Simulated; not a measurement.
# SrTiO3: Ta on a Ti site, part 2 of 4

Aim: put Ta on a Ti site into a supercell of SrTiO3 (Pm-3m host), relax it, and see where its spin, its levels and any extra charge sit.

DFT PBE, scalar-relativistic, plane waves, PAW. Earlier steps stand in the parts before.

### Step 4. The neutral defect

Input file input.yaml:

```yaml
crystal:
  lattice:
    - [7.81056, 0.0, 0.0]
    - [0.0, 7.81056, 0.0]
    - [0.0, 0.0, 7.81056]
  atoms:
    - { symbol: Sr, position: [0.254240734, 0.2556408476, 0.25370127] }
    - { symbol: Sr, position: [0.2531475359, 0.2557288712, 0.7448049067] }
    - { symbol: Sr, position: [0.2550535854, 0.7425729467, 0.253623573] }
    - { symbol: Sr, position: [0.2566194183, 0.7412282032, 0.744922401] }
    - { symbol: Sr, position: [0.7425371778, 0.2587132202, 0.2541182521] }
    - { symbol: Sr, position: [0.7440399125, 0.2573608105, 0.7454208784] }
    - { symbol: Sr, position: [0.7460374138, 0.744242731, 0.2542056294] }
    - { symbol: Sr, position: [0.7449613946, 0.7443327716, 0.745370966] }
    - { symbol: Ta, position: [-0.0004469467, 9.605e-07, -0.0004919501], spin: 0.2 }
    - { symbol: Ti, position: [-0.0004217818, -3.67993e-05, 0.4995039376], spin: -0.07 }
    - { symbol: Ti, position: [-0.0004083091, 0.5000149172, -0.0005001096], spin: -0.1 }
    - { symbol: Ti, position: [-0.0004214431, 0.4999534297, 0.4995022642], spin: -0.09 }
    - { symbol: Ti, position: [0.4995312856, -1.74732e-05, -0.0004311712], spin: -0.08 }
    - { symbol: Ti, position: [0.4995729086, -3.33927e-05, 0.4995531283], spin: -0.07 }
    - { symbol: Ti, position: [0.4995933565, 0.4999845483, -0.0004420717], spin: -0.1 }
    - { symbol: Ti, position: [0.4995898608, 0.499987416, 0.499547777], spin: -0.09 }
    - { symbol: O, position: [0.2498826994, -0.0008500195, 0.0344258223], spin: 0.2 }
    - { symbol: O, position: [0.2489365956, 0.0008088162, 0.4683621442] }
    - { symbol: O, position: [0.249135646, 0.5018179075, -0.0094899588] }
    - { symbol: O, position: [0.2497977438, 0.4998085405, 0.5082266825] }
    - { symbol: O, position: [0.7493094614, 0.0008113227, -0.0353184146], spin: 0.2 }
    - { symbol: O, position: [0.7502806208, -0.0008579734, 0.5307381817] }
    - { symbol: O, position: [0.7500568541, 0.4981481134, 0.0086962341] }
    - { symbol: O, position: [0.7494002155, 0.5000984661, 0.490951453] }
    - { symbol: O, position: [0.0020152422, 0.2505250814, -0.021457991], spin: 0.2 }
    - { symbol: O, position: [-0.0001382495, 0.2491031317, 0.5184278546] }
    - { symbol: O, position: [-0.002843124, 0.7493981632, 0.0205727426], spin: 0.2 }
    - { symbol: O, position: [-0.0006233353, 0.7508271165, 0.4807416625] }
    - { symbol: O, position: [0.4984136638, 0.2491877258, 0.0047213375] }
    - { symbol: O, position: [0.5001031274, 0.2498688538, 0.4947988359] }
    - { symbol: O, position: [0.5008086087, 0.7507726275, -0.0055633485] }
    - { symbol: O, position: [0.4991052217, 0.7500625693, 0.504360582] }
    - { symbol: O, position: [-0.0341839612, 0.0192975215, 0.2496767162], spin: 0.2 }
    - { symbol: O, position: [0.0334210874, -0.0194546628, 0.7494555812], spin: 0.2 }
    - { symbol: O, position: [0.008574765, 0.481122493, 0.2492682016] }
    - { symbol: O, position: [-0.0093609991, 0.5188205536, 0.749917194] }
    - { symbol: O, position: [0.5308887689, -0.0047105626, 0.2490266426] }
    - { symbol: O, position: [0.4683233486, 0.0046754556, 0.7500853844] }
    - { symbol: O, position: [0.49102608, 0.5045005258, 0.2499314086] }
    - { symbol: O, position: [0.5081482204, 0.4954326317, 0.7492041067] }
magnetization:
  spin_polarized: true
basis:
  ecutwfc: 420
  fft_grid_basis: typed
kpoints:
  mp_grid: { grid: [2, 2, 2] }
hamiltonian:
  xc: pbe
  pseudopotentials: { kind: paw }
scf:
  occupations: { method: gaussian, width: 0.05 }
output:
  forces: true
  stress: false
  eigenvalues: true
  bader: true
  write_density: true
  volumetric_format: npy
  populations: true
```

Launch:

```bash
dft run input.yaml --threads 4 --pin off --max-ram 10240MiB --backend cpu --events-out ev --progress --plain --runs-dir out
```

Output:

```text
Warning: RAYON_NUM_THREADS=4 ignored (pool sized by the plan → 4); use --threads N
Engine: dft, aarch64-unknown-linux-gnu
Pseudopotentials: kind: paw
Pseudopotential: Sr, paw, valence charge 10, recommended cutoff 420 eV (normal), Sr.paw
Pseudopotential: Ta, paw, valence charge 13, recommended cutoff 420 eV (normal), Ta.paw
Pseudopotential: Ti, paw, valence charge 12, recommended cutoff 420 eV (normal), Ti.paw
Pseudopotential: O, paw, valence charge 6, recommended cutoff 420 eV (normal), O.paw
Functional definition: PBE
  parameter kappa = 0.804
  parameter beta = 0.06672455060314922
  exchange = pbe_x(kappa = kappa, mu = beta*pi^2/3)
  correlation = pbe_c(beta = beta)
Crystal: 40 atoms, lattice volume = 476.482 Å³
Basis set: ecut = 420 eV, 9315 PW (Γ), exchange–correlation on 108×108×108 points (8 copies of the dense FFT grid, shifted against one another)
Bands: 202, of which v1, the nominal top of the filled ones, is band 161 counted from 1 (160 counted from 0)
Symmetry: 1 space group operations
Space group: P1 (ITA 1), of the structure as read, at distance tolerance 7.8e-5 Å
Magnetic group: BNS 1.1 (UNI 1), of the structure as read, at distance tolerance 7.8e-5 Å
k-points: 8
Non-local potential: Sr, projectors of the file, l = 0: 3, l = 1: 2, l = 2: 2
Non-local potential: Ta, projectors of the file, l = 0: 3, l = 1: 2, l = 2: 2, l = 3: 1
Non-local potential: Ti, projectors of the file, l = 0: 3, l = 1: 2, l = 2: 3, l = 3: 1
Non-local potential: O, projectors of the file, l = 0: 2, l = 1: 2, l = 2: 1
PAW form: soft (Blöchl's): semilocal exchange-correlation on the pseudo side does not see the compensation charge
PAW one-centre angular grid: Sr, 110 points (default); XC on 64 Gauss nodes
PAW one-centre angular grid: Ta, 590 points (default); XC on 64 Gauss nodes
PAW one-centre angular grid: Ti, 590 points (default); XC on 64 Gauss nodes
PAW one-centre angular grid: O, 110 points (default); XC on 64 Gauss nodes
Initial density: superposition of atomic densities (chi_scale 0.1, normalization cell, long waves kept (reshape's long-wave potential 0.03 eV rms))
Starting moments: Σ|m| = 2 μB on 14 of 40 sites
Initial wavefunctions: pseudopotential atomic-orbital guess
Functional: x = pbe(κ = 0.804, μ = 0.2195149727645171), c = pbe(β = 0.06672455060314922)
SCF iter   1: F=—  HF=-69462.011081 eV  |F-HF|=—  |Δ(HF+E_count)|=         —  Δρ=3.02e-2 (↑3.02e-2 ↓2.56e-2)  dr2=1.69e1  dr2_m=1.80e-1  M=-0.348 μB ∫|m|=0.594 μB  β_m=0.30  ethr=3.10e-3  ⟨swp⟩=7.1  Hψ=15431  notcnv=0  defer=120
Mixer restart at iter 1: flushing history
preconditioner: auto → Kerker (q_TF=auto, 2.554 Å⁻¹)  [metal: Δε(μ)=0.014 eV  Ē_g=13.189 eV  σ=0.050 eV  W_gap=0.16  n_scr=146 (ndim 8)  ℏωp=26.4 eV  f_vac=0.000  D(μ)=9.57/eV (n_scr^D=56)]
spin=Collinear: Kerker preconditioning applied to the charge; magnetization (m = ρ↑ − ρ↓) channel mixes plain (no charge-response kernel on spin).
SCF iter   2: F=—  HF=-69461.509759 eV  |F-HF|=—  |Δ(HF+E_count)|=   5.01e-1  Δρ=2.05e-2 (↑2.05e-2 ↓1.89e-2)  dr2=9.27e0  dr2_m=9.66e-2  M=-0.395 μB ∫|m|=0.608 μB  β_m=0.62  ethr=3.10e-3  ⟨swp⟩=2.0  Hψ=3857  notcnv=0  defer=526
SCF iter   3: F=—  HF=-69467.504133 eV  |F-HF|=—  |Δ(HF+E_count)|=    5.99e0  Δρ=6.36e-3 (↑6.36e-3 ↓6.33e-3)  dr2=1.38e0  dr2_m=2.83e-3  M=-0.471 μB ∫|m|=0.636 μB  β_m=0.72  ethr=2.89e-3  ⟨swp⟩=2.9  Hψ=5776  notcnv=0  defer=531
SCF iter   4: F=—  HF=-69467.553647 eV  |F-HF|=—  |Δ(HF+E_count)|=   4.95e-2  Δρ=2.76e-3 (↑2.51e-3 ↓2.76e-3)  dr2=1.76e-1  dr2_m=2.01e-3  M=-0.595 μB ∫|m|=0.767 μB  β_m=0.86  ethr=4.29e-4  ⟨swp⟩=3.6  Hψ=5688  notcnv=0  defer=506
SCF iter   5: F=—  HF=-69467.651638 eV  |F-HF|=—  |Δ(HF+E_count)|=   9.80e-2  Δρ=1.49e-3 (↑1.26e-3 ↓1.49e-3)  dr2=4.32e-2  dr2_m=1.96e-3  M=-0.718 μB ∫|m|=0.936 μB  β_m=0.93  ethr=5.49e-5  ⟨swp⟩=2.9  Hψ=5233  notcnv=0  defer=481
SCF iter   6: F=—  HF=-69467.654293 eV  |F-HF|=—  |Δ(HF+E_count)|=   2.65e-3  Δρ=1.12e-3 (↑8.51e-4 ↓1.12e-3)  dr2=1.45e-2  dr2_m=9.20e-4  M=-0.789 μB ∫|m|=1.042 μB  β_m=0.90  ethr=1.35e-5  ⟨swp⟩=2.1  Hψ=5323  notcnv=0  defer=481
SCF iter   7: F=—  HF=-69467.651841 eV  |F-HF|=—  |Δ(HF+E_count)|=   2.45e-3  Δρ=3.31e-4 (↑3.17e-4 ↓3.31e-4)  dr2=3.33e-3  dr2_m=1.04e-4  M=-0.833 μB ∫|m|=1.112 μB  β_m=0.91  ethr=4.50e-6  ⟨swp⟩=2.0  Hψ=5418  notcnv=0  defer=481
SCF iter   8: F=—  HF=-69467.651994 eV  |F-HF|=—  |Δ(HF+E_count)|=   1.52e-4  Δρ=1.90e-4 (↑1.85e-4 ↓1.90e-4)  dr2=1.19e-3  dr2_m=3.42e-5  M=-0.854 μB ∫|m|=1.147 μB  β_m=0.96  ethr=1.04e-6  ⟨swp⟩=2.1  Hψ=4928  notcnv=0  defer=481
SCF iter   9: F=—  HF=-69467.651967 eV  |F-HF|=—  |Δ(HF+E_count)|=   2.68e-5  Δρ=1.42e-4 (↑1.16e-4 ↓1.42e-4)  dr2=4.23e-4  dr2_m=7.46e-6  M=-0.861 μB ∫|m|=1.161 μB  β_m=0.91  ethr=3.72e-7  ⟨swp⟩=2.0  Hψ=5113  notcnv=0  defer=481
SCF iter  10: F=—  HF=-69467.651925 eV  |F-HF|=—  |Δ(HF+E_count)|=   4.16e-5  Δρ=6.99e-5 (↑3.66e-5 ↓6.99e-5)  dr2=5.19e-5  dr2_m=3.61e-6  M=-0.867 μB ∫|m|=1.171 μB  β_m=0.96  ethr=1.32e-7  ⟨swp⟩=2.0  Hψ=5052  notcnv=0  defer=481
SCF iter  11: F=—  HF=-69467.648543 eV  |F-HF|=—  |Δ(HF+E_count)|=   3.38e-3  Δρ=3.28e-5 (↑2.77e-5 ↓3.28e-5)  dr2=1.41e-5  dr2_m=5.10e-7  M=-0.866 μB ∫|m|=1.170 μB  β_m=0.87  ethr=1.62e-8  ⟨swp⟩=2.2  Hψ=5896  notcnv=0  defer=481
SCF iter  12: F=—  HF=-69467.648543 eV  |F-HF|=—  |Δ(HF+E_count)|=   6.50e-8  Δρ=1.19e-5 (↑1.12e-5 ↓1.19e-5)  dr2=2.60e-6  dr2_m=1.02e-7  M=-0.866 μB ∫|m|=1.169 μB  β_m=0.91  ethr=4.39e-9  ⟨swp⟩=2.0  Hψ=5282  notcnv=0  defer=481
SCF iter  13: F=—  HF=-69467.648544 eV  |F-HF|=—  |Δ(HF+E_count)|=   2.71e-7  Δρ=7.83e-6 (↑5.68e-6 ↓7.83e-6)  dr2=6.30e-7  dr2_m=4.57e-8  M=-0.866 μB ∫|m|=1.169 μB  β_m=0.84  ethr=8.11e-10  ⟨swp⟩=2.0  Hψ=5384  notcnv=0  defer=481
SCF iter  14: F=—  HF=-69467.648544 eV  |F-HF|=—  |Δ(HF+E_count)|=   5.30e-8  Δρ=2.52e-6 (↑2.02e-6 ↓2.52e-6)  dr2=6.74e-8  dr2_m=1.29e-8  M=-0.865 μB ∫|m|=1.168 μB  β_m=0.92  ethr=1.96e-10  ⟨swp⟩=2.0  Hψ=5244  notcnv=0  defer=481
SCF iter  15: F=—  HF=-69467.648544 eV  |F-HF|=—  |Δ(HF+E_count)|=   3.29e-9  Δρ=1.48e-6 (↑1.48e-6 ↓1.33e-6)  dr2=2.52e-8  dr2_m=1.66e-9  M=-0.865 μB ∫|m|=1.168 μB  β_m=0.85  ethr=2.10e-11  ⟨swp⟩=2.0  Hψ=5746  notcnv=0  defer=481
SCF iter  16: F=—  HF=-69467.648544 eV  |F-HF|=—  |Δ(HF+E_count)|=   4.73e-9  Δρ=1.17e-6 (↑5.86e-7 ↓1.17e-6)  dr2=2.01e-8  dr2_m=8.24e-10  M=-0.865 μB ∫|m|=1.168 μB  β_m=0.82  ethr=7.84e-12  ⟨swp⟩=12.3  Hψ=18536  notcnv=0
SCF iter  17: F=-69467.648544 eV  HF=-69467.648544 eV  |F-HF|=5.22e-9  |Δ(HF+E_count)|=   1.51e-9  Δρ=5.53e-7 (↑2.87e-7 ↓5.53e-7)  dr2=6.18e-9  dr2_m=2.19e-10  M=-0.865 μB ∫|m|=1.168 μB  ethr=6.25e-12  ⟨swp⟩=2.8  Hψ=6283  notcnv=0
SCF 1 converged in 17 iterations: F = -69467.648544 eV  dr2 = 6.18e-9
SCF converged after 17 iterations
Magnetization: -0.8651 μB (160.0674 up, 160.9326 down)
Absolute magnetization: 1.1676 μB (∫|ρ↑−ρ↓|, with the PAW one-centre terms)
Spin contamination: 0.0028 ħ² per cell (⟨S²⟩ above its minimum at these occupations)
Per-site moments (μB) at R_I (Å): [(-0.0010858435106570125, 1.0736411002448147), (-0.0010664603611828794, 1.065437778106814), (-0.001135127996534033, 1.0800434447051774), (-0.001033979818971336, 1.0544418298565068), (-0.001035620221158016, 1.0548469406498702), (-0.0011337002737601292, 1.0798621043957444), (-0.0010671315512063905, 1.0653592423341829), (-0.001085603564078342, 1.0735274603358964), (-0.024969733651872567, 0.810013123896489), (-0.07069765308917957, 0.8049538317821741), (-0.09870460768711208, 0.8045335864685442), (-0.08894559989984321, 0.8065093932520293), (-0.07822525841574964, 0.8030829353944002), (-0.06829186403403645, 0.8052965571342691), (-0.09653070148194734, 0.807207981812581), (-0.08853892980328577, 0.8048325127343258), (0.0034295839724724124, 0.8121385770724586), (0.005115279125826349, 0.8096423916587703), (0.007420433197829639, 0.8045372069757243), (0.00619330759932392, 0.8052800568495976), (0.0034173462494823904, 0.8125655208643394), (0.005115417291435551, 0.8094847922742315), (0.00741760719536033, 0.8045335864685442), (0.006195493521444951, 0.8053294597395699), (0.004090840363373991, 0.8066892070671282), (0.006225113828168419, 0.8050057232777054), (0.004100118293155663, 0.806378467430561), (0.006227152997224836, 0.8049538317821741), (0.006827205579900554, 0.8030829353944002), (0.005647471103158768, 0.8052965571342691), (0.006828372621618703, 0.8030991961571041), (0.005649256253855117, 0.8053052019446179), (0.0032298853084461046, 0.8146094560857043), (0.0032180662724126366, 0.8150609087383046), (0.007060385970421921, 0.8075351080173857), (0.007065581502730997, 0.8069146228848089), (0.005365628961792122, 0.8101831957689969), (0.005366655752835429, 0.810205170131673), (0.0064071385551442706, 0.8048325127343258), (0.006408591206127008, 0.8049630037008491)]
Free energy (F): -69467.648544 eV
Harris-Foulkes:  -69467.648544 eV  (|F-HF|=5.22e-9)
Internal energy: -69467.636200 eV  (E = F + TS)
E sigma→0 (E₀):  -69467.642372 eV
Entropy (-TS):   -0.012343 eV (-0.309 meV/atom)
Fermi energy:    12.329259 eV
--- Per-component energies (eV) ---
  E_band       = -1574.718742
  E_kinetic    = 8490.033321
  E_local      = -18796.757812  (includes V_loc(G=0)·N_el)
  E_nonlocal   = 2801.438394
  E_hartree    = 6529.509985
  E_xc         = -4094.739721
  E_vxc        = -4662.876712  (∫ρ·V_xc dr)
  E_paw        = -41065.292203  (= ΣΔE_a)
  E_vpaw       = -2465.635780  (= ΣTr[D̂ρ^β])
  E_aug_tail   = 0.060040  (compensation charges beyond the density's cutoff)
  E_ewald      = -23331.888204
  E_smearing   = -0.012343  (= −TS)
  E_closure    = -0.000000  (closes the sum)
  Σ components = -69467.648544   (vs F -69467.648544, Δ=0.00e0)
--- Forces (eV/Å), atoms counted from 1 ---
  atom   1  Sr    -0.00097053    -0.02251724     0.00725466
  atom   2  Sr     0.00859570    -0.02535899     0.00016335
  atom   3  Sr    -0.00732686     0.02189180     0.00812001
  atom   4  Sr     0.00518436     0.02602182     0.00515126
  atom   5  Sr    -0.00450383    -0.02634417    -0.00376954
  atom   6  Sr     0.00907173    -0.02166062    -0.00677411
  atom   7  Sr    -0.00943988     0.02441934     0.00249680
  atom   8  Sr     0.00018082     0.02204605    -0.00682811
  atom   9  Ta     0.00336160    -0.00301130     0.00076765
  atom  10  Ti    -0.00003880     0.00018190     0.00356373
  atom  11  Ti    -0.00024516    -0.00281067     0.00101021
  atom  12  Ti     0.00159556     0.00027764     0.00176203
  atom  13  Ti     0.00241291    -0.00036672    -0.00136698
  atom  14  Ti     0.00035744     0.00154796    -0.00048739
  atom  15  Ti     0.00016814    -0.00008426    -0.00101445
  atom  16  Ti    -0.00091915    -0.00173038     0.00061808
  atom  17  O      0.02062903    -0.00239312    -0.01766213
  atom  18  O     -0.00219677     0.00237654     0.00296089
  atom  19  O     -0.00261848     0.00240940    -0.00714970
  atom  20  O      0.00096042    -0.00074129     0.00205949
  atom  21  O     -0.02367711     0.00177650     0.01870645
  atom  22  O      0.00259969    -0.00331048    -0.00284133
  atom  23  O      0.00253399    -0.00295127     0.00514429
  atom  24  O     -0.00090414     0.00220145    -0.00410693
  atom  25  O      0.00021838     0.03484426    -0.00852960
  atom  26  O     -0.00215667    -0.00080951     0.01086712
  atom  27  O      0.00030977    -0.02924212     0.01022973
  atom  28  O      0.00028221    -0.00063378    -0.01204440
  atom  29  O     -0.00123450     0.00006976    -0.00110011
  atom  30  O     -0.00050404     0.00750049     0.00053993
  atom  31  O     -0.00006264    -0.00048305     0.00009893
  atom  32  O      0.00047890    -0.00625405    -0.00267208
  atom  33  O      0.00592661     0.02615474     0.02562253
  atom  34  O     -0.00748308    -0.02275632    -0.02970673
  atom  35  O      0.00234604    -0.01885888    -0.00768900
  atom  36  O     -0.00357008     0.01837192     0.00386378
  atom  37  O      0.00220817    -0.00194354     0.00377245
  atom  38  O     -0.00234203     0.00112161    -0.00283336
  atom  39  O     -0.00322125     0.00930697    -0.00091269
  atom  40  O      0.00398805    -0.00825845     0.00270656
  max |Σ_I F_I| component: 8.68e-6 eV/Å
--- Band table (eV; the first three rows and the last of 16) ---
[... 4 lines left out ...]
--- Löwdin populations: 40 sites ---
  site symbol       q [e]    m [muB]
     0     Sr      8.2657    -0.0001
     1     Sr      8.2659    -0.0001
     2     Sr      8.2662    -0.0001
     3     Sr      8.2657    -0.0001
     4     Sr      8.2657    -0.0001
     5     Sr      8.2662    -0.0001
     6     Sr      8.2659    -0.0001
     7     Sr      8.2657    -0.0001
     8     Ta     11.5350    -0.0693
     9     Ti     10.8044    -0.1133
    10     Ti     10.8278    -0.1595
    11     Ti     10.8378    -0.1442
    12     Ti     10.8119    -0.1261
    13     Ti     10.8220    -0.1104
    14     Ti     10.8457    -0.1568
    15     Ti     10.8580    -0.1438
    16      O      6.8482     0.0047
    17      O      6.8815     0.0067
    18      O      6.8790     0.0100
    19      O      6.8912     0.0083
    20      O      6.8483     0.0047
    21      O      6.8816     0.0067
    22      O      6.8791     0.0100
    23      O      6.8911     0.0083
    24      O      6.8399     0.0058
    25      O      6.8760     0.0084
    26      O      6.8400     0.0058
    27      O      6.8760     0.0084
    28      O      6.8743     0.0092
    29      O      6.8866     0.0076
    30      O      6.8743     0.0092
    31      O      6.8864     0.0076
    32      O      6.8503     0.0044
    33      O      6.8504     0.0044
    34      O      6.8827     0.0094
    35      O      6.8826     0.0094
    36      O      6.8836     0.0071
    37      O      6.8836     0.0071
    38      O      6.8932     0.0086
    39      O      6.8933     0.0086
  spilling = 0.007967 (of n_electrons = 321.000000)
--- Bader charges: 40 sites ---
  site symbol  charge [e]  shift [e]    m [muB]
     0     Sr      1.5828     0.0000    -0.0026
     1     Sr      1.5831     0.0000    -0.0026
     2     Sr      1.5833     0.0000    -0.0027
     3     Sr      1.5818     0.0000    -0.0026
     4     Sr      1.5818     0.0000    -0.0026
     5     Sr      1.5833     0.0000    -0.0027
     6     Sr      1.5832     0.0000    -0.0026
     7     Sr      1.5828     0.0000    -0.0026
     8     Ta      2.8450     0.0068    -0.0504
     9     Ti      2.2194     0.0037    -0.0919
    10     Ti      2.2087     0.0039    -0.1286
    11     Ti      2.2004     0.0038    -0.1159
    12     Ti      2.2163     0.0038    -0.1020
    13     Ti      2.2084     0.0037    -0.0890
    14     Ti      2.1970     0.0038    -0.1258
    15     Ti      2.1918     0.0040    -0.1155
    16      O     -1.2993     0.0017    -0.0020
    17      O     -1.2799     0.0012     0.0003
    18      O     -1.2858     0.0013    -0.0009
    19      O     -1.2938     0.0013    -0.0012
    20      O     -1.2993     0.0017    -0.0020
    21      O     -1.2799     0.0012     0.0003
    22      O     -1.2858     0.0013    -0.0009
    23      O     -1.2938     0.0013    -0.0012
    24      O     -1.3001     0.0018    -0.0031
    25      O     -1.2817     0.0013    -0.0005
    26      O     -1.3001     0.0018    -0.0031
    27      O     -1.2817     0.0013    -0.0005
    28      O     -1.2835     0.0013    -0.0009
    29      O     -1.2917     0.0013    -0.0012
    30      O     -1.2834     0.0013    -0.0009
    31      O     -1.2916     0.0013    -0.0012
    32      O     -1.2982     0.0016    -0.0016
    33      O     -1.2982     0.0016    -0.0016
    34      O     -1.2851     0.0013    -0.0004
    35      O     -1.2850     0.0013    -0.0004
    36      O     -1.2809     0.0012     0.0003
    37      O     -1.2809     0.0012     0.0003
    38      O     -1.2947     0.0013    -0.0013
    39      O     -1.2947     0.0013    -0.0013
  estimated error of the sums over rays = 4.4e-4 e
```

It took 5.1 min on 4 threads of Arm Neoverse N1, shared host; peak memory 2.8 GiB.

Spin density, up less down.

Spin density, up less down in a lattice plane of the grid's cell (edges 7.81 and 7.81 Å, at 0.001 of the third edge), which holds Ta and Ti and O.

Values in 10⁻³ e/Å³, 12 rows by 12 columns:
```
 -1.81  -3.80  -0.70   0.24  -0.77  -4.24  -3.73  -3.90   0.09   3.52   0.25  -3.34
  0.12   0  -0.15   0.04  -0.09   0.20   0.78  -0.67  -0.09   0.18  -0.11  -0.69
  4.69   3.30   0.15   0.03   0.27   5.04   8.32   0.41   0.06   0.04   0.04   0.20
  0.19  -0.14  -0.12   0.06  -0.09   0.23   0.79  -0.66  -0.10   0.25  -0.09  -0.74
 -5.11  -4.50  -0.66   0.41  -0.69  -4.12  -3.58  -4.07   0.17   4.77   0.20  -4.24
-87.98  -3.49   0.80   8.13   0.70  -3.81 -84.76  -3.23   0.76   8.22   0.79  -3.70
 -5.39  -4.17   0.24   4.89   0.17  -4.17  -3.94  -4.21  -0.68   0.42  -0.67  -4.53
  0.19  -0.75  -0.08   0.26  -0.10  -0.68   0.76   0.18  -0.10   0.06  -0.12  -0.13
  4.74   0.20   0.04   0.04   0.06   0.42   8.36   4.93   0.26   0.03   0.16   3.42
  0.18  -0.66  -0.10   0.18  -0.09  -0.66   0.84   0.21  -0.08   0.04  -0.14   0.06
 -1.68  -3.24   0.26   3.45   0.06  -3.97  -3.17  -4.16  -0.75   0.23  -0.70  -3.65
 -4.56  -1.44   0.40   5.54   0.45  -4.98 -97.47  -4.55   0.47   5.42   0.35  -1.55
```
Columns run along the first of these edges and rows up along the second, over one cell in 12 and 12 even steps from the bottom left corner. Atoms in the plane (fractional): Ta at (1.00, 1.00), Ti at (1.00, 0.50), Ti at (0.50, 1.00), Ti at (0.50, 0.50), O at (0.25, 0.03), O at (0.25, 0.47), O at (0.75, 0.96), O at (0.75, 0.53), O at (0.97, 0.25), O at (0.53, 0.25), O at (0.47, 0.75).

How large is the moment, and where does it sit?

The supercell carries 0.9 μB.
The unpaired spin is spread through the supercell, as for a shallow or band-like state: about 10 % lies on the atoms within 3.2 Å of the site, which are 20 % of all atoms.

Density of the defect cell less that of the perfect one in a lattice plane of the grid's cell (edges 7.81 and 7.81 Å, at 0.001 of the third edge), which holds Ta and Ti and O.

Values in e/Å³, 12 rows by 12 columns:
```
 0.27  0.37 -0.23 -1.05 -0.27  0.01  0.03  0.00  0.51  3.25  0.53  0.39
-0.37  0.44  0.03 -0.04  0.02  0.43 -0.32 -0.25  0.03  0.18  0.04 -0.23
-2.13  2.60  0.15  0.00  0.15  2.83 -1.47 -1.01 -0.04  0.00 -0.04 -1.06
-0.44  0.40  0.02 -0.04  0.02  0.42 -0.33 -0.25  0.02  0.15  0.02 -0.27
-0.09 -0.01 -0.24 -1.01 -0.25  0.00 -0.07 -0.01  0.41  2.74  0.42  0.00
 0.01 -0.07 -0.27 -1.45 -0.37  0.03  0.01 -0.07 -0.32 -1.38 -0.29  0.03
 0.02  0.00  0.46  2.84  0.40  0.01  0.03  0.00 -0.25 -1.00 -0.24  0.01
-0.47 -0.28  0.02  0.15  0.02 -0.25 -0.36  0.39  0.02 -0.04  0.02  0.40
-2.11 -1.07 -0.04  0.00 -0.04 -1.00 -1.43  2.72  0.15  0.00  0.16  2.75
-0.34 -0.23  0.04  0.17  0.03 -0.24 -0.27  0.44  0.02 -0.04  0.04  0.48
 0.20  0.35  0.54  3.15  0.47  0.00 -0.07 -0.01 -0.27 -1.06 -0.23  0.37
-6.90  0.20 -0.27 -1.70 -0.38  0.02  0.01 -0.09 -0.36 -1.78 -0.31  0.27
```
Columns run along the first of these edges and rows up along the second, over one cell in 12 and 12 even steps from the bottom left corner. Atoms in the plane (fractional): Ta at (1.00, 1.00), Ti at (1.00, 0.50), Ti at (0.50, 1.00), Ti at (0.50, 0.50), O at (0.25, 0.03), O at (0.25, 0.47), O at (0.75, 0.96), O at (0.75, 0.53), O at (0.97, 0.25), O at (0.53, 0.25), O at (0.47, 0.75).

[end of part 2 of 4]
